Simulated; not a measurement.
# C₇H₅FO: a spread of methods and bases, part 2 of 2

Gaussian basis; the settings change from run to run.

## 6. B3LYP5/6-31G*

Set apart from the defaults: charge +1, multiplicity 2, atoms shaken by 0.08 Å.

The input, in.yaml:

```yaml
crystal:
  periodic: [false, false, false]
  atoms:
    - {symbol: O, position_ang: [2.674960, -1.393925, -0.525884]}
    - {symbol: C, position_ang: [1.897499, -1.641227, 0.083006]}
    - {symbol: F, position_ang: [1.748876, -2.249295, 1.208158]}
    - {symbol: C, position_ang: [0.474477, -0.575915, -0.025913]}
    - {symbol: C, position_ang: [0.601044, 0.463118, -1.006450]}
    - {symbol: C, position_ang: [-0.236353, 1.311221, -1.029293]}
    - {symbol: C, position_ang: [-1.358794, 1.148998, -0.102622]}
    - {symbol: C, position_ang: [-1.404512, 0.278961, 0.801567]}
    - {symbol: C, position_ang: [-0.504049, -0.670580, 0.841565]}
    - {symbol: H, position_ang: [1.622638, 0.617611, -1.711725]}
    - {symbol: H, position_ang: [-0.428879, 2.124854, -1.867378]}
    - {symbol: H, position_ang: [-2.282251, 1.716795, -0.338817]}
    - {symbol: H, position_ang: [-2.271756, 0.186418, 1.564073]}
    - {symbol: H, position_ang: [-0.463621, -1.339118, 1.641324]}
basis:
  gaussian: {orbitals: "6-31G*"}
total_charge: 1
magnetization: {spin_polarized: true, initial_magnetization: 1}
hamiltonian: {xc: {name: B3LYP5}}
```

Run with:

```console
dft run in.yaml --threads 2 --pin off --events-out ev --progress --plain --max-ram 32768MiB --backend cpu
```

Log, cut to the lines that bear on the results:

```text
Functional definition: B3LYP5
  name "B3LYP5"
  cite "Stephens, Devlin, Chabalowski & Frisch, J. Phys. Chem. 98, 11623 (1994) doi:10.1021/j100096a001"
  cite "Becke, Phys. Rev. A 38, 3098 (1988) doi:10.1103/PhysRevA.38.3098"
  cite "Lee, Yang & Parr, Phys. Rev. B 37, 785 (1988) doi:10.1103/PhysRevB.37.785"
  cite "Vosko, Wilk & Nusair, Can. J. Phys. 58, 1200 (1980) doi:10.1139/p80-159"
[...]
1424 factors; integrals over basis functions are off by at most 8.0e-4 eV
[...]
mean field -12082.63384205 eV, -444.0286037919 hartree, gradient 2.6e-5 eV, S^2 0.759913; 5 other end points of the search recorded, 0 dependent functions left out
reference -12082.63404755 eV, -444.0286113439 hartree; 32, 31 occupied and 113, 114 virtual orbitals, 1424 factors
Total energy: -12082.63404755 eV, -444.0286113439 hartree
```

Wall time 14 s (2 threads of AMD EPYC 7R13, shared host); peak memory 0.58 GiB.

⟨S²⟩ 0.760.

## 7. HF/aug-pcseg-2

Options: high accuracy.

The input, in.yaml:

```yaml
crystal:
  periodic: [false, false, false]
  atoms:
    - {symbol: O, position_ang: [2.816227, -1.406333, -0.498531]}
    - {symbol: C, position_ang: [1.843691, -1.412978, 0.175893]}
    - {symbol: F, position_ang: [1.723955, -2.311436, 1.175005]}
    - {symbol: C, position_ang: [0.672555, -0.527946, 0.076794]}
    - {symbol: C, position_ang: [0.675309, 0.442754, -0.922405]}
    - {symbol: C, position_ang: [-0.403320, 1.297095, -1.053824]}
    - {symbol: C, position_ang: [-1.484920, 1.184920, -0.189537]}
    - {symbol: C, position_ang: [-1.488784, 0.218665, 0.806273]}
    - {symbol: C, position_ang: [-0.411577, -0.640268, 0.942720]}
    - {symbol: H, position_ang: [1.530744, 0.509774, -1.583363]}
    - {symbol: H, position_ang: [-0.403715, 2.052723, -1.830241]}
    - {symbol: H, position_ang: [-2.330328, 1.855489, -0.293424]}
    - {symbol: H, position_ang: [-2.334258, 0.134548, 1.478543]}
    - {symbol: H, position_ang: [-0.405559, -1.396998, 1.716076]}
basis:
  gaussian: {orbitals: aug-pcseg-2}
hamiltonian: {xc: {name: HF}}
accuracy: high
output: {forces: true}
```

Run with:

```console
dft run in.yaml --threads 2 --pin off --events-out ev --progress --plain --max-ram 32768MiB --backend cuda --devices 0, --max-vram 18GiB
```

Log, cut to the lines that bear on the results:

```text
Functional definition: HF
  name "HF"
  cite "Fock, Z. Phys. 61, 126 (1930) doi:10.1007/BF01340294"
  parent pbe
[...]
7761 factors; integrals over basis functions are off by at most 3.4e-9 eV
[...]
mean field -12039.96185065 eV, -442.4604370322 hartree, gradient 2.3e-8 eV, S^2 0.000000; 0 other end points of the search recorded, 5 dependent functions left out
[...]
reference -12039.96185065 eV, -442.4604370322 hartree; 32, 32 occupied and 492, 492 virtual orbitals, 7761 factors
Total energy: -12039.96185065 eV, -442.4604370322 hartree
Atom 0 at     2.816227    -1.406333    -0.498531 Å, force    -1.739322    -0.102734     1.296974 eV/Å
Atom 1 at     1.843691    -1.412978     0.175893 Å, force     1.563536    -0.838317    -0.216506 eV/Å
Atom 2 at     1.723955    -2.311436     1.175005 Å, force     0.231830     0.859101    -1.034848 eV/Å
[...]
Atom 4 at     0.675309     0.442754    -0.922405 Å, force     0.144267    -0.039494    -0.059321 eV/Å
Atom 5 at    -0.403320     1.297095    -1.053824 Å, force     0.011920     0.141368    -0.152945 eV/Å
Atom 6 at    -1.484920     1.184920    -0.189537 Å, force    -0.075937     0.037534     0.013522 eV/Å
Atom 7 at    -1.488784     0.218665     0.806273 Å, force    -0.177041     0.015028     0.107064 eV/Å
Atom 8 at    -0.411577    -0.640268     0.942720 Å, force     0.109035    -0.146768     0.075401 eV/Å
Atom 9 at     1.530744     0.509774    -1.583363 Å, force    -0.394203     0.010010     0.262712 eV/Å
Atom 10 at    -0.403715     2.052723    -1.830241 Å, force    -0.001041    -0.304233     0.313449 eV/Å
Atom 11 at    -2.330328     1.855489    -0.293424 Å, force     0.339123    -0.268601     0.041785 eV/Å
Atom 12 at    -2.334258     0.134548     1.478543 Å, force     0.341585     0.033105    -0.271461 eV/Å
Atom 13 at    -0.405559    -1.396998     1.716076 Å, force    -0.039075     0.336832    -0.319171 eV/Å
Dipole moment:    -0.753720     0.473887     0.033935 e Å
```

Run time: 24 s. Hardware: 1 × H100 (card shared with other runs) with 2 threads of AMD EPYC 7R13, shared host; peak host memory 2 GiB.

Largest force 2.172 eV/Å, dipole 4.28 D.

## 8. B2PLYP/aug-cc-pVDZ

Changes to in.yaml since step 7:

```diff
@@ -18,5 +18,3 @@
 basis:
-  gaussian: {orbitals: aug-pcseg-2}
-hamiltonian: {xc: {name: HF}}
-accuracy: high
-output: {forces: true}
+  gaussian: {orbitals: aug-cc-pVDZ}
+hamiltonian: {xc: {name: B2PLYP}}
```

Run with:

```console
dft run in.yaml --threads 2 --pin off --events-out ev --progress --plain --max-ram 32768MiB --backend cpu
```

Log, cut to the lines that bear on the results:

```text
Functional definition: B2PLYP
  name "B2PLYP"
  cite "Grimme, J. Chem. Phys. 124, 034108 (2006) doi:10.1063/1.2148954"
  cite "Becke, Phys. Rev. A 38, 3098 (1988) doi:10.1103/PhysRevA.38.3098"
  cite "Lee, Yang & Parr, Phys. Rev. B 37, 785 (1988) doi:10.1103/PhysRevB.37.785"
[...]
2523 factors; integrals over basis functions are off by at most 4.5e-4 eV
[...]
mean field -12083.14348973 eV, -444.0473329987 hartree, gradient 6.2e-6 eV, S^2 0.000000; 0 other end points of the search recorded, 0 dependent functions left out
9 core orbitals not correlated: weight in the atoms' cores, before any rotation towards them, 1.000 or more for the frozen orbitals, at most 0.000 for the correlated occupied ones
reference -12083.14372715 eV, -444.0473417238 hartree; 23, 23 occupied and 220, 220 virtual orbitals, 2523 factors
second order -44.19883153 eV of doubles, -0.00000000 eV of singles
Total energy: -12095.07741166 eV, -444.4858965407 hartree
```

Wall time 24 s (2 threads of AMD EPYC 7R13, shared host); peak memory 1.2 GiB.

## 9. r2SCANh/x2c-TZVPPall

Options: density fitting with def2-universal-jkfit, D3(BJ) with three-body dispersion.

Changes to in.yaml since step 8:

```diff
@@ -18,3 +18,4 @@
 basis:
-  gaussian: {orbitals: aug-cc-pVDZ}
-hamiltonian: {xc: {name: B2PLYP}}
+  gaussian: {orbitals: x2c-TZVPPall, fitting: {mean_field: def2-universal-jkfit}}
+hamiltonian: {xc: {name: r2SCANh}, dispersion: d3bjatm}
+output: {forces: true}
```

Run with:

```console
dft run in.yaml --threads 2 --pin off --events-out ev --progress --plain --max-ram 32768MiB --backend cuda --devices 0, --max-vram 18GiB
```

Log, cut to the lines that bear on the results:

```text
Functional definition: r2SCANh
  name "r2SCANh"
  cite "Bursch, Neugebauer, Ehlert & Grimme, J. Chem. Phys. 156, 134105 (2022) doi:10.1063/5.0086040"
  cite "Furness, Kaplan, Ning, Perdew & Sun, J. Phys. Chem. Lett. 11, 8208 (2020) doi:10.1021/acs.jpclett.0c02405"
  cite "Furness, Kaplan, Ning, Perdew & Sun, J. Phys. Chem. Lett. 11, 9248 (2020) doi:10.1021/acs.jpclett.0c03077"
  parent r2scan
[...]
769 factors; integrals over basis functions are off by at most 1.7e0 eV
[...]
mean field -12109.17814086 eV, -445.0040887810 hartree, gradient 2.9e-5 eV, S^2 0.000000; 0 other end points of the search recorded, 0 dependent functions left out
[...]
reference -12109.17815143 eV, -445.0040891693 hartree; 32, 32 occupied and 317, 317 virtual orbitals, 769 factors
Total energy: -12109.29509909 eV, -445.0083869165 hartree
Relativity: scalar
[...]
Atom 4 at     0.675309     0.442754    -0.922405 Å, force     0.084444     0.032140    -0.091264 eV/Å
Atom 5 at    -0.403320     1.297095    -1.053824 Å, force     0.009697     0.064737    -0.072799 eV/Å
Atom 6 at    -1.484920     1.184920    -0.189537 Å, force    -0.089433     0.068770    -0.009064 eV/Å
Atom 7 at    -1.488784     0.218665     0.806273 Å, force    -0.077784    -0.012070     0.066171 eV/Å
Atom 8 at    -0.411577    -0.640268     0.942720 Å, force    -0.026367    -0.078006     0.098275 eV/Å
Atom 9 at     1.530744     0.509774    -1.583363 Å, force    -0.064255    -0.008075     0.052940 eV/Å
Atom 10 at    -0.403715     2.052723    -1.830241 Å, force    -0.000655    -0.056156     0.058145 eV/Å
Atom 11 at    -2.330328     1.855489    -0.293424 Å, force     0.063343    -0.049947     0.007913 eV/Å
Atom 12 at    -2.334258     0.134548     1.478543 Å, force     0.062615     0.006733    -0.050931 eV/Å
Atom 13 at    -0.405559    -1.396998     1.716076 Å, force     0.003385     0.056729    -0.060699 eV/Å
Dipole moment:    -0.693252     0.437856     0.029180 e Å
```

Wall time 8.5 s (1 × H100 (card shared with other runs) with 2 threads of AMD EPYC 7R13, shared host); peak host memory 0.87 GiB.

Largest force 0.201 eV/Å, dipole 3.94 D.

## 10. B3LYP/STO-3G

Options: multiplicity 3, a grid of angular degree 23.

Changes to in.yaml since step 9:

```diff
@@ -18,4 +18,5 @@
 basis:
-  gaussian: {orbitals: x2c-TZVPPall, fitting: {mean_field: def2-universal-jkfit}}
-hamiltonian: {xc: {name: r2SCANh}, dispersion: d3bjatm}
+  gaussian: {orbitals: STO-3G, final_grid: {core_spheres: 8, valence_spheres: 7, degree: 23}}
+magnetization: {spin_polarized: true, initial_magnetization: 2}
+hamiltonian: {xc: {name: B3LYP}}
 output: {forces: true}
```

Run with:

```console
dft run in.yaml --threads 2 --pin off --events-out ev --progress --plain --max-ram 32768MiB --backend cpu
```

Log, cut to the lines that bear on the results:

```text
Functional definition: B3LYP
  name "B3LYP"
  cite "Stephens, Devlin, Chabalowski & Frisch, J. Phys. Chem. 98, 11623 (1994) doi:10.1021/j100096a001"
  cite "Becke, Phys. Rev. A 38, 3098 (1988) doi:10.1103/PhysRevA.38.3098"
  cite "Lee, Yang & Parr, Phys. Rev. B 37, 785 (1988) doi:10.1103/PhysRevB.37.785"
  cite "Vosko, Wilk & Nusair, Can. J. Phys. 58, 1200 (1980) doi:10.1139/p80-159"
[...]
719 factors; integrals over basis functions are off by at most 4.3e-5 eV
[...]
mean field -11941.31870582 eV, -438.8353683224 hartree, gradient 1.4e-5 eV, S^2 2.022407; 6 other end points of the search recorded, 0 dependent functions left out
[...]
reference -11941.31887376 eV, -438.8353744940 hartree; 33, 31 occupied and 17, 19 virtual orbitals, 719 factors
Total energy: -11941.31887376 eV, -438.8353744940 hartree
[...]
Atom 4 at     0.675309     0.442754    -0.922405 Å, force     0.112091     1.096684    -1.201404 eV/Å
Atom 5 at    -0.403320     1.297095    -1.053824 Å, force     0.424025     0.211665    -0.510897 eV/Å
Atom 6 at    -1.484920     1.184920    -0.189537 Å, force    -0.949279     0.769656    -0.133718 eV/Å
Atom 7 at    -1.488784     0.218665     0.806273 Å, force    -0.108466    -0.348925     0.431232 eV/Å
Atom 8 at    -0.411577    -0.640268     0.942720 Å, force    -0.892084    -0.532143     1.166297 eV/Å
Atom 9 at     1.530744     0.509774    -1.583363 Å, force     0.399803     0.137938    -0.418732 eV/Å
Atom 10 at    -0.403715     2.052723    -1.830241 Å, force     0.002968     0.432413    -0.446721 eV/Å
Atom 11 at    -2.330328     1.855489    -0.293424 Å, force    -0.421372     0.334520    -0.051186 eV/Å
Atom 12 at    -2.334258     0.134548     1.478543 Å, force    -0.465627    -0.076863     0.400193 eV/Å
Atom 13 at    -0.405559    -1.396998     1.716076 Å, force     0.026604    -0.456669     0.451648 eV/Å
Dipole moment:     0.140832    -0.135138     0.041432 e Å
```

Run time: 4.4 s. Hardware: 2 threads of AMD EPYC 7R13, shared host.

Largest force 17.021 eV/Å, dipole 0.96 D, ⟨S²⟩ 2.022.

## 11. All runs side by side

```csv
level,charge,multiplicity,geometry,functions,energy (eV),time
r2SCAN50/def2-mTZVPP,0,1,relaxed,206,-12099.512,26 s
wB97M-V/aug-pcseg-2,1,2,relaxed,529,-12095.246,68 s
wB97/aug-cc-pVTZ,0,1,shaken,529,-12102.969,35 s
wPBEh/x2c-TZVPPall,0,1,shaken,349,-12100.983,7.5 s
B3LYP5/6-31G*,1,2,shaken,145,-12082.634,14 s
HF/aug-pcseg-2,0,1,relaxed,529,-12039.962,24 s
B2PLYP/aug-cc-pVDZ,0,1,relaxed,252,-12095.077,24 s
r2SCANh/x2c-TZVPPall,0,1,relaxed,349,-12109.295,8.5 s
B3LYP/STO-3G,0,3,relaxed,50,-11941.319,4.4 s
```

## 12. What came out

What follows sums up all 2 parts.

| quantity | value |
| --- | --- |
| runs | 9 |
| quickest | B3LYP/STO-3G, 4.4 s |
| slowest | wB97M-V/aug-pcseg-2, 68 s |
| spread of total energies, same state and geometry | 69.3 eV |
| dipole, same state and geometry | 3.94 to 4.28 D |

What this shows: wB97M-V/aug-pcseg-2 took 15 times as long as B3LYP/STO-3G. The jobs differ in tasks and options as well as level. Total energies at one charge and spin differ by 69 eV between levels, so only differences within one level mean anything. At the PBE0-D4/def2-TZVP geometry and in the same state, runs without warnings or point charges leave forces up to 2.17 eV/Å (HF/aug-pcseg-2), against 16.1 eV/Å where the atoms were moved.
